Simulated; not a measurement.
# Si, Si63 defect cell: relaxing cell and atoms, single point and relaxing the atoms, part 3 of 3

The task, for Si, Si63 defect cell: 4 runs in a chain (relaxing cell and atoms, single point and relaxing the atoms).

DFT LDA, scalar-relativistic, plane waves, PAW. Earlier steps stand in the parts before.

### Step 5. Relaxing the atoms

It takes the final geometry of step 3: 1 atom is removed; 1 atom is set at new places.

input.yaml

```yaml
crystal:
  lattice:
    - [10.8039113822, 0.0, 0.0]
    - [0.0, 10.8039113822, 0.0]
    - [0.0, 0.0, 10.8039113822]
  atoms:
    - { symbol: Si, position: [0.75, 0.25, 0.0] }
    - { symbol: Si, position: [0.75, 0.0, 0.25] }
    - { symbol: Si, position: [0.0, 0.0, 0.0] }
    - { symbol: Si, position: [0.25, 0.25, 0.0] }
    - { symbol: Si, position: [0.5, 0.5, 0.0] }
    - { symbol: Si, position: [0.75, 0.75, 0.0] }
    - { symbol: Si, position: [0.25, 0.0, 0.25] }
    - { symbol: Si, position: [0.5, 0.25, 0.25] }
    - { symbol: Si, position: [0.75, 0.5, 0.25] }
    - { symbol: Si, position: [0.5, 0.0, 0.5] }
    - { symbol: Si, position: [0.75, 0.25, 0.5] }
    - { symbol: Si, position: [0.75, 0.0, 0.75] }
    - { symbol: Si, position: [0.0, 0.5, 0.0] }
    - { symbol: Si, position: [0.25, 0.75, 0.0] }
    - { symbol: Si, position: [0.0, 0.25, 0.25] }
    - { symbol: Si, position: [0.25, 0.5, 0.25] }
    - { symbol: Si, position: [0.5, 0.75, 0.25] }
    - { symbol: Si, position: [0.0, 0.0, 0.5] }
    - { symbol: Si, position: [0.25, 0.25, 0.5] }
    - { symbol: Si, position: [0.5, 0.5, 0.5] }
    - { symbol: Si, position: [0.75, 0.75, 0.5] }
    - { symbol: Si, position: [0.25, 0.0, 0.75] }
    - { symbol: Si, position: [0.5, 0.25, 0.75] }
    - { symbol: Si, position: [0.75, 0.5, 0.75] }
    - { symbol: Si, position: [0.0, 0.75, 0.25] }
    - { symbol: Si, position: [0.0, 0.5, 0.5] }
    - { symbol: Si, position: [0.25, 0.75, 0.5] }
    - { symbol: Si, position: [0.0, 0.25, 0.75] }
    - { symbol: Si, position: [0.25, 0.5, 0.75] }
    - { symbol: Si, position: [0.5, 0.75, 0.75] }
    - { symbol: Si, position: [0.0, 0.75, 0.75] }
    - { symbol: Si, position: [0.625, 0.125, 0.125] }
    - { symbol: Si, position: [0.875, 0.375, 0.125] }
    - { symbol: Si, position: [0.875, 0.125, 0.375] }
    - { symbol: Si, position: [0.125, 0.125, 0.125] }
    - { symbol: Si, position: [0.375, 0.375, 0.125] }
    - { symbol: Si, position: [0.625, 0.625, 0.125] }
    - { symbol: Si, position: [0.875, 0.875, 0.125] }
    - { symbol: Si, position: [0.375, 0.125, 0.375] }
    - { symbol: Si, position: [0.625, 0.375, 0.375] }
    - { symbol: Si, position: [0.875, 0.625, 0.375] }
    - { symbol: Si, position: [0.625, 0.125, 0.625] }
    - { symbol: Si, position: [0.875, 0.375, 0.625] }
    - { symbol: Si, position: [0.875, 0.125, 0.875] }
    - { symbol: Si, position: [0.125, 0.625, 0.125] }
    - { symbol: Si, position: [0.375, 0.875, 0.125] }
    - { symbol: Si, position: [0.125, 0.375, 0.375] }
    - { symbol: Si, position: [0.375, 0.625, 0.375] }
    - { symbol: Si, position: [0.625, 0.875, 0.375] }
    - { symbol: Si, position: [0.125, 0.125, 0.625] }
    - { symbol: Si, position: [0.375, 0.375, 0.625] }
    - { symbol: Si, position: [0.625, 0.625, 0.625] }
    - { symbol: Si, position: [0.875, 0.875, 0.625] }
    - { symbol: Si, position: [0.375, 0.125, 0.875] }
    - { symbol: Si, position: [0.625, 0.375, 0.875] }
    - { symbol: Si, position: [0.875, 0.625, 0.875] }
    - { symbol: Si, position: [0.125, 0.875, 0.375] }
    - { symbol: Si, position: [0.125, 0.625, 0.625] }
    - { symbol: Si, position: [0.375, 0.875, 0.625] }
    - { symbol: Si, position: [0.125, 0.375, 0.875] }
    - { symbol: Si, position: [0.375, 0.625, 0.875] }
    - { symbol: Si, position: [0.5625, 0.9375, 0.9375] }
    - { symbol: Si, position: [0.125, 0.875, 0.875] }
scf:
  occupations: { method: gaussian, width: 0.01 }
output:
  forces: true
  stress: false
  eigenvalues: true
hamiltonian:
  xc: lda
kpoints:
  mp_grid: { grid: [3, 3, 3] }
relax:
  f_tol: 0.015
  adjacent_minimum: "off"
  escape_saddle: false
```

Launch:

```bash
dft run input.yaml --threads 4 --pin off --max-ram 14336MiB --backend cpu --events-out ev --progress --plain --runs-dir out
```

Output, cut to the lines that bear on the results:

```text
Warning: RAYON_NUM_THREADS=4 ignored (pool sized by the plan → 4); use --threads N
[...]
Pseudopotentials: kind: paw
Pseudopotential: Si, paw, valence charge 4, recommended cutoff 420 eV (normal), Si.paw
Functional definition: SPW92
[...]
Crystal: 63 atoms, lattice volume = 1261.081 Å³
Basis set: ecut = 420 eV, 24573 PW (Γ)
Bands: 189, of which v1, the nominal top of the filled ones, is band 126 counted from 1 (125 counted from 0)
Symmetry: 12 space group operations
[...]
    - { symbol: Si, position: [0.121979196562527, 0.6267124484385203, 0.6267124484385203] }
    - { symbol: Si, position: [0.37476025774245336, 0.8747377010187648, 0.6258671714390016] }
    - { symbol: Si, position: [0.1272767003660548, 0.37272329963394524, 0.8758923725082377] }
    - { symbol: Si, position: [0.37476025774245336, 0.6258671714390016, 0.8747377010187648] }
    - { symbol: Si, position: [0.5625, 0.9375, 0.9375] }
    - { symbol: Si, position: [0.12517992607296843, 0.8750741334730759, 0.8750741334730759] }
```

Wall time 3.2 min (4 threads of Arm Neoverse V2, shared host); peak memory 5.7 GiB.

Relaxation path:

| step | energy from step 1 (eV/cell) | largest force component (eV/Å) |
| --- | --- | --- |
| 1 | 0.0000 | 0.6921 |
| 2 | -0.7990 | 0.3140 |
| 3 | -0.8637 | 0.3462 |
| 4 | -0.9390 | 0.0326 |
| 5 | -0.9396 | 0.0025 |

Step 1 is the start.

### Step 6. The runs side by side

This closing draws on all 3 parts.

| step | system | set | k mesh | energy above the lowest (eV) | gap on the mesh (eV) | time |
| --- | --- | --- | --- | --- | --- | --- |
| 2 | Si | A | 10×10×10 | n/a | 0.45 | 1.6 s |
| 3 | Si | B | 3×3×3 | n/a | 0.44 | 16 s |
| 4 | Si63 defect cell | C | 3×3×3 | 0.000 | 0.00 | 5 min |
| 5 | Si63 defect cell | C | 3×3×3 | 0.122 | 0.00 | 3.2 min |

Energies compare only among runs of one formula, size, charge, level and basis; each such set counts from its lowest member. The letters name the sets, whose settings differ as the inputs show.

```
                           quantity                                                                      value
relaxed cell, step 2 (conventional)  a = 5.402 Å, b = 5.402 Å, c = 5.402 Å, α = 90.00°, β = 90.00°, γ = 90.00°
```

Against the measured gap of Si, 1.1692 eV (0 K; quoted in “Dopant-enhanced solid phase epitaxy in buried amorphous silicon layers”, 2010, arxiv:1007.5372), the calculated 0.44 eV is off by -0.73 eV. 3 values of this kind are on record (1.1 to 1.1692 eV); this one was drawn at random among those near their median. It is a Kohn-Sham gap, without temperature or zero-point motion. Semilocal functionals usually fall short of measured gaps.
